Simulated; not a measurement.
# GaAs+ (quartet): inputs that go wrong at distance Ga1–As2 = 2.468 Å

3 inputs are run for GaAs+ (quartet) as typed; the log has to tell whether the result can be used and what must change.

The runs use an electronic-structure code, Gaussian basis; the settings change from run to run.

18 further runs of the same task are left out: 1 for a known fault of the program, 15 that didn't finish, 2 set aside as unsound or not needed. Runs told in other sessions of the task aren't counted.

## Step 1: The geometry

The geometry derives from a PBE0/def2-TZVP stationary point (not a proven minimum). One bond is set to the value named and the two fragments are kept rigid. No spin-orbit coupling is included. The filled d shell of Ga, As may be among the frozen orbitals whatever the setting's name suggests.

2 atoms, charge 1, spin multiplicity 4.

Atoms are counted from 1 here; the program's logs count them from 0.

Bond lengths: Ga1–As2 2.468 Å.

## Step 2: Input 1

Contents of in.yaml:

```yaml
crystal:
  periodic: [false, false, false]
  atoms:
    - {symbol: Ga, position_ang: [0.000000, 0.000000, 0.000000]}
    - {symbol: As, position_ang: [0.000000, 0.000000, 2.468000]}
basis:
  gaussian: {orbitals: cc-pVDZ, fitting: {mean_field: def2-universal-jkfit}}
total_charge: 1
magnetization: {spin_polarized: false, initial_magnetization: 3}
correlation: {active_space: {window: {electrons: 6, orbitals: 5}}}
scf: {lower_state_search: off}
```

Run with:

```sh
$ dft run in.yaml --threads 1 --pin off --events-out ev --progress --plain --max-ram 2393MiB
```

Standard output:

```text
Functional definition: HF
  name "HF"
  cite "Fock, Z. Phys. 61, 126 (1930) doi:10.1007/BF01340294"
  parent pbe
  exchange = exact_x
  correlation = 0
these checks for a lower state are left out or cut short: stability, starts, cluster_reference, orbital_swaps, neighbouring_geometries, increment
532 factors; integrals over basis functions are off by at most 5.7e-2 eV
mean field evaluation 1: about -113121.0704 eV, gradient 7.7e0 eV
mean field evaluation 2: about -113121.4263 eV, gradient 4.3e0 eV
mean field evaluation 4: about -113121.5864 eV, gradient 2.9e-1 eV
mean field -113121.59355650 eV, -4157.1418866314 hartree, gradient 2.4e-6 eV, S^2 3.750000; 0 other end points of the search recorded, 0 dependent functions left out
reference -113121.59355650 eV, -4157.1418866314 hartree; 33, 30 occupied and 21, 24 virtual orbitals, 532 factors
Error: 6 electrons in 5 orbitals form no window around the highest filled level of the reference
```

Run time: 0.48 s. Hardware: 1 thread of Arm Neoverse V1, shared host.

**Diagnosis.** The run stopped with an error. The active window can't be built from these electrons and orbitals. Fix: choose counts that fit the spin, the electrons and the basis.

## Step 3: Input 2

Contents of in.yaml:

```yaml
crystal:
  periodic: [false, false, false]
  atoms:
    - {symbol: Ga, position_ang: [0.000000, 0.000000, 0.000000]}
    - {symbol: As, position_ang: [0.000000, 0.000000, 2.468000]}
basis:
  gaussian: {orbitals: def2-SVPD}
total_charge: 1
magnetization: {spin_polarized: false, initial_magnetization: 3}
correlation: {method: fic_mrcisd_q, electrons: outside_noble_gas, active_space: {window: {electrons: 2, orbitals: 200}}}
```

Launched as before.

Standard output:

```text
Functional definition: HF
  name "HF"
  cite "Fock, Z. Phys. 61, 126 (1930) doi:10.1007/BF01340294"
  parent pbe
  exchange = exact_x
  correlation = 0
720 factors; integrals over basis functions are off by at most 5.2e-4 eV
mean field evaluation 1: about -113108.3731 eV, gradient 9.6e0 eV
mean field evaluation 2: about -113108.3773 eV, gradient 9.6e0 eV
mean field evaluation 4: about -113108.9033 eV, gradient 1.0e0 eV
mean field evaluation 8: about -113108.9187 eV, gradient 1.5e-1 eV
mean field evaluation 16: about -113108.9206 eV, gradient 1.4e-6 eV
mean field -113108.92064178 eV, -4156.6761656053 hartree, gradient 1.4e-6 eV, S^2 3.750000; 0 other end points of the search recorded, 0 dependent functions left out
reference -113108.92064178 eV, -4156.6761656053 hartree; 33, 30 occupied and 43, 46 virtual orbitals, 720 factors
Error: 2 electrons in 200 orbitals form no window around the highest filled level of the reference
```

Wall time 1.4 s (1 thread of Arm Neoverse V1, shared host).

Diagnosis: The run stopped with an error. The active window can't be built from these electrons and orbitals. To mend it, choose counts that fit the spin, the electrons and the basis.

## Step 4: Input 3

Contents of in.yaml:

```yaml
crystal:
  periodic: [false, false, false]
  atoms:
    - {symbol: Ga, position_ang: [0.000000, 0.000000, 0.000000]}
    - {symbol: As, position_ang: [0.000000, 0.000000, 2.468000]}
basis:
  gaussian: {orbitals: STO-3G}
total_charge: 1
magnetization: {spin_polarized: true, initial_magnetization: 7}
correlation: {method: bccd, electrons: valence}
scf: {lower_state_search: light}
```

Same command.

Standard output:

```text
Functional definition: HF
  name "HF"
  cite "Fock, Z. Phys. 61, 126 (1930) doi:10.1007/BF01340294"
  parent pbe
  exchange = exact_x
  correlation = 0
342 factors; integrals over basis functions are off by at most 1.9e-5 eV
mean field evaluation 1: about -111830.4223 eV, gradient 1.5e1 eV
mean field evaluation 2: about -111830.4340 eV, gradient 1.5e1 eV
mean field evaluation 4: about -111837.7972 eV, gradient 2.1e0 eV
mean field evaluation 8: about -111837.8617 eV, gradient 2.0e-2 eV
mean field evaluation 16: about -111838.1307 eV, gradient 7.9e-1 eV
mean field evaluation 32: about -111837.8614 eV, gradient 4.0e-4 eV
mean field evaluation 64: about -111837.9191 eV, gradient 1.0e0 eV
mean field evaluation 96: about -111838.1349 eV, gradient 4.0e-7 eV
mean field evaluation 128: about -111837.9343 eV, gradient 3.8e-4 eV
mean field evaluation 160: about -111832.9837 eV, gradient 7.2e-4 eV
mean field evaluation 192: about -111837.7777 eV, gradient 2.3e0 eV
mean field evaluation 224: about -111828.5540 eV, gradient 5.5e0 eV
mean field evaluation 256: about -111831.6967 eV, gradient 1.5e0 eV
mean field evaluation 288: about -111837.9238 eV, gradient 8.5e-3 eV
mean field -111838.13493871 eV, -4109.9756523871 hartree, gradient 4.0e-7 eV, S^2 15.750737; 11 other end points of the search recorded, 0 dependent functions left out
determinant -111838.13493871 eV, -4109.9756523871 hartree, with singles and doubles -111838.42259383 eV, -4109.9862235178 hartree
determinant -111837.93427963 eV, -4109.9682783018 hartree, with singles and doubles -111838.22459708 eV, -4109.9789472715 hartree
determinant -111837.86144604 eV, -4109.9656017167 hartree, with singles and doubles -111838.14694814 eV, -4109.9760937253 hartree
determinant -111838.13493871 eV, -4109.9756523871 hartree, with singles and doubles -111838.42347536 eV, -4109.9862559132 hartree
determinant -111837.93427963 eV, -4109.9682783018 hartree, with singles and doubles -111838.22562093 eV, -4109.9789848973 hartree
determinant -111837.86144604 eV, -4109.9656017167 hartree, with singles and doubles -111838.14726622 eV, -4109.9761054147 hartree
18 core orbitals not correlated: weight in the atoms' cores, before any rotation towards them, 0.999 or more for the frozen orbitals, at most 0.001 for the correlated occupied ones
reference -111838.13493871 eV, -4109.9756523871 hartree; 17, 10 occupied and 1, 8 virtual orbitals, 342 factors
second order -0.15099853 eV of doubles, -0.00000000 eV of singles
cycle   1  -0.28867666 eV  change   -1.4e-4 eV  update   9.0e-4
cycle   2  -0.28862861 eV  change    4.8e-5 eV  update   2.3e-4
cycle   3  -0.28855593 eV  change    7.3e-5 eV  update   4.2e-5
cycle   4  -0.28854225 eV  change    1.4e-5 eV  update   1.1e-5
Total energy: -111838.42348097 eV, -4109.9862561194 hartree
```

Run time: 3.8 s. Hardware: 1 thread of Arm Neoverse V1, shared host.

What is wrong: The run converged, which proves nothing about the input. Far too many unpaired electrons are asked for. Its energy belongs to the state of multiplicity 8, not to the quartet that was meant. To mend it, set initial_magnetization to that of the wanted state.

## Step 5: Summary

| input | level | ended | cause | time |
| --- | --- | --- | --- | --- |
| 1 | CASSCF(6,5)/cc-pVDZ | stopped by an error | the active window can't be built from these electrons and orbitals | 0.48 s |
| 2 | MRCISD+Q(2,200)/def2-SVPD | stopped by an error | the active window can't be built from these electrons and orbitals | 1.4 s |
| 3 | BCCD on UHF/STO-3G | converged | far too many unpaired electrons are asked for | 3.8 s |

2 stopped by an error, 1 converged. The input that converges on a wrong geometry or spin is the dangerous one: no error points at it, so geometry and ⟨S²⟩ have to be checked.
